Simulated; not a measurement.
**CuNi3N (Pm-3m): equation of state with a fit, by script**

A script is to give an equation of state with a fit; the system is CuNi3N (Pm-3m).

Computed with the Python package of the program. Level of theory: DFT PBEsol+U, plane waves, PAW.

### Step 1. The system

The structure is cubic, space group Pm-3m (No. 221). The conventional cell has a = 3.702 Å, b = 3.702 Å, c = 3.702 Å, α = 90.00°, β = 90.00°, γ = 90.00°. Around Cu (site symmetry m-3m) lie 12 Ni at 2.62 Å. Ni (site symmetry 4/mmm) is surrounded by 2 N at 1.85 Å. N (site symmetry m-3m) has 6 Ni at 1.85 Å as nearest neighbours.

No structure file is read: the coordinates are typed or built in the script.

### Step 2. The code

The input, cuni3n.py:

```python
# -*- coding: utf-8 -*-
"""Energy against volume for CuNi3N, with a fit."""

import dft as az
from ase.eos import EquationOfState
from ase.units import GPa
import numpy as np

VECTORS = np.array([
    [3.702127, 0.0, 0.0],
    [0.0, 3.702127, 0.0],
    [0.0, 0.0, 3.702127],
])
SITES = [
    ("Cu", [0.0, 0.0, 0.0], 0.0),
    ("Ni", [0.0, 0.5, 0.5], 1.0),
    ("Ni", [0.5, 0.5, 0.0], 1.0),
    ("Ni", [0.5, 0.0, 0.5], 1.0),
    ("N", [0.5, 0.5, 0.5], 0.0),
]


def crystal_on(cell):
    crystal = az.Crystal(lattice=az.Lattice.of(cell))
    for symbol, position, moment in SITES:
        crystal = crystal.atom(symbol, position, moment=moment or None)
    return crystal


def main():
    # uniform scaling of the cell
    volumes, energies, pressures = [], [], []
    for scale in np.linspace(0.94, 1.06, 7):
        cell = VECTORS * scale ** (1 / 3)
        model = (
            crystal_on(cell).calculation()
            .functional("pbesol")
            .basis(19 * az.Ha)
            .hubbard("Ni", "d", u_eff=3.0)  # penalises fractional filling of this shell
            .occupations("Fermi-Dirac", width=0.15)  # smearing steadies the SCF of a metal
            .spin("collinear")
            .kpoints(6, 6, 6)
            .stress()  # positive in compression
        )
        data = model.run(threads=1, backend="cpu").report
        volumes.append(abs(np.linalg.det(cell)) / len(SITES))
        energies.append(data["free_energy_ev"] / len(SITES))
        pressures.append(np.trace(data["stress_gpa"]) / 3)
        print(f"V = {volumes[-1]:8.4f} A^3/atom  F = {energies[-1]:.5f} eV/atom  P = {pressures[-1]:8.3f} GPa")

    eos = EquationOfState(volumes, energies, eos="vinet")
    v0, e0, bulk = eos.fit()
    print(f"V0 = {v0:.4f} A^3/atom, E0 = {e0:.5f} eV/atom, B = {bulk / GPa:.1f} GPa")
    eos.plot("eos.png")


if __name__ == "__main__":
    main()
```

### Step 3. What the engine is handed

The engine receives this input (first run):

```yaml
crystal:
  lattice:
    - [3.6265521819008155, 0.0, 0.0]
    - [0.0, 3.6265521819008155, 0.0]
    - [0.0, 0.0, 3.6265521819008155]
  atoms:
    - { symbol: Cu, position: [0.0, 0.0, 0.0] }
    - { symbol: Ni, position: [0.0, 0.5, 0.5], spin: 1.0 }
    - { symbol: Ni, position: [0.5, 0.5, 0.0], spin: 1.0 }
    - { symbol: Ni, position: [0.5, 0.0, 0.5], spin: 1.0 }
    - { symbol: "N", position: [0.5, 0.5, 0.5] }
basis:
  ecutwfc: 517.016338673772
kpoints:
  mp_grid:
    grid: [6, 6, 6]
hamiltonian:
  xc: pbesol
  hubbard:
    - { species: Ni, l: d, u_eff: 3.0 }
magnetization:
  spin_polarized: true
scf:
  occupations:
    method: fermi_dirac
    width: 0.15
output:
  stress: true
```

### Step 4. Running it

Started as:

```bash
python cuni3n.py
```

The program printed:

```text
RunWarning: the starting moments were not kept: the SCF closed with an absolute magnetisation of 9.5e-6 μB, where they sum to 3 μB in size (3 sites). That is at most 0.1 of that sum. Measured as dr2_m measures the in/out step, that magnetisation stands [...]
V =   9.5392 A^3/atom  F = -4875.64311 eV/atom  P =   11.957 GPa
V =   9.7422 A^3/atom  F = -4875.65462 eV/atom  P =    6.303 GPa
V =   9.9451 A^3/atom  F = -4875.65935 eV/atom  P =    1.276 GPa
V =  10.1481 A^3/atom  F = -4875.65808 eV/atom  P =   -3.194 GPa
V =  10.3510 A^3/atom  F = -4875.65147 eV/atom  P =   -7.166 GPa
V =  10.5540 A^3/atom  F = -4875.64011 eV/atom  P =  -10.694 GPa
V =  10.7570 A^3/atom  F = -4875.62454 eV/atom  P =  -13.826 GPa
V0 = 10.0007 A^3/atom, E0 = -4875.65957 eV/atom, B = 226.2 GPa
```

(Warnings from the package without file and line, shortened, repeats left out.)

Run time: 2.5 min. Hardware: 1 thread of Arm Neoverse V1, shared host; peak memory 0.58 GiB.

### Step 5. What changed from run to run

The engine's inputs for some of the other runs:

Run 5, against run 1:

```diff
@@ -3,3 +3,3 @@
-    - [3.6265521819008155, 0.0, 0.0]
-    - [0.0, 3.6265521819008155, 0.0]
-    - [0.0, 0.0, 3.6265521819008155]
+    - [3.7266451118756523, 0.0, 0.0]
+    - [0.0, 3.7266451118756523, 0.0]
+    - [0.0, 0.0, 3.7266451118756523]
```

Run 6, against run 1:

```diff
@@ -3,3 +3,3 @@
-    - [3.6265521819008155, 0.0, 0.0]
-    - [0.0, 3.6265521819008155, 0.0]
-    - [0.0, 0.0, 3.6265521819008155]
+    - [3.7508447841865813, 0.0, 0.0]
+    - [0.0, 3.7508447841865813, 0.0]
+    - [0.0, 0.0, 3.7508447841865813]
```

Run 7, against run 1:

```diff
@@ -3,3 +3,3 @@
-    - [3.6265521819008155, 0.0, 0.0]
-    - [0.0, 3.6265521819008155, 0.0]
-    - [0.0, 0.0, 3.6265521819008155]
+    - [3.7747361594354922, 0.0, 0.0]
+    - [0.0, 3.7747361594354922, 0.0]
+    - [0.0, 0.0, 3.7747361594354922]
```

### Step 6. What each run gave

The 7 runs, in the order started:

| run | volume (Å³/atom) | energy from run 3 (meV/atom) | pressure (GPa) | SCF cycles | CPU time (s) |
| --- | --- | --- | --- | --- | --- |
| 1 | 9.539 | 16.24 | 11.96 | 21 | 21 |
| 2 | 9.742 | 4.73 | 6.30 | 21 | 20 |
| 3 | 9.945 | 0.00 | 1.28 | 21 | 20 |
| 4 | 10.148 | 1.27 | -3.19 | 21 | 20 |
| 5 | 10.351 | 7.88 | -7.17 | 22 | 22 |
| 6 | 10.554 | 19.24 | -10.69 | 22 | 22 |
| 7 | 10.757 | 34.81 | -13.83 | 22 | 22 |

Energies are free energies F = E - TS of the smeared occupations. 

### Step 7. Summary of results

| quantity | value |
| --- | --- |
| runs compared | 7 |
| range of energy | 34.81 meV/atom |
| lowest point, volume (Å³/atom) | 9.945 |
| equilibrium volume (fit) | 10.00 Å³/atom |
| bulk modulus (fit) | 226 GPa |

**Reading.** A third-order Birch-Murnaghan fit through the 7 points (the script's own form differs a little) has its minimum at 10.00 Å³ an atom, 1.5 % below the typed cell, with a bulk modulus of 226 GPa and dB/dP = 4.8. From that minimum the energy rises by 16.5 meV an atom on the compressed side and 35.0 meV on the expanded side. The SCF didn't keep the moments it started from (some shrank, vanished or turned); what is printed is the state reached. For a metal this k-point mesh is coarse: on a finer one energies can move by several to tens of meV an atom and pressures by half a GPa or more, differences at one mesh by less. A Fermi-Dirac width this large means warm electrons, whose thermal share enters the free energy. Pressure is positive in compression. The structure comes from a database of computed cells and needn't be a stable or known phase. The starting moments were not kept in at least one run, so it stands on a weaker or other magnetic state than the one typed.
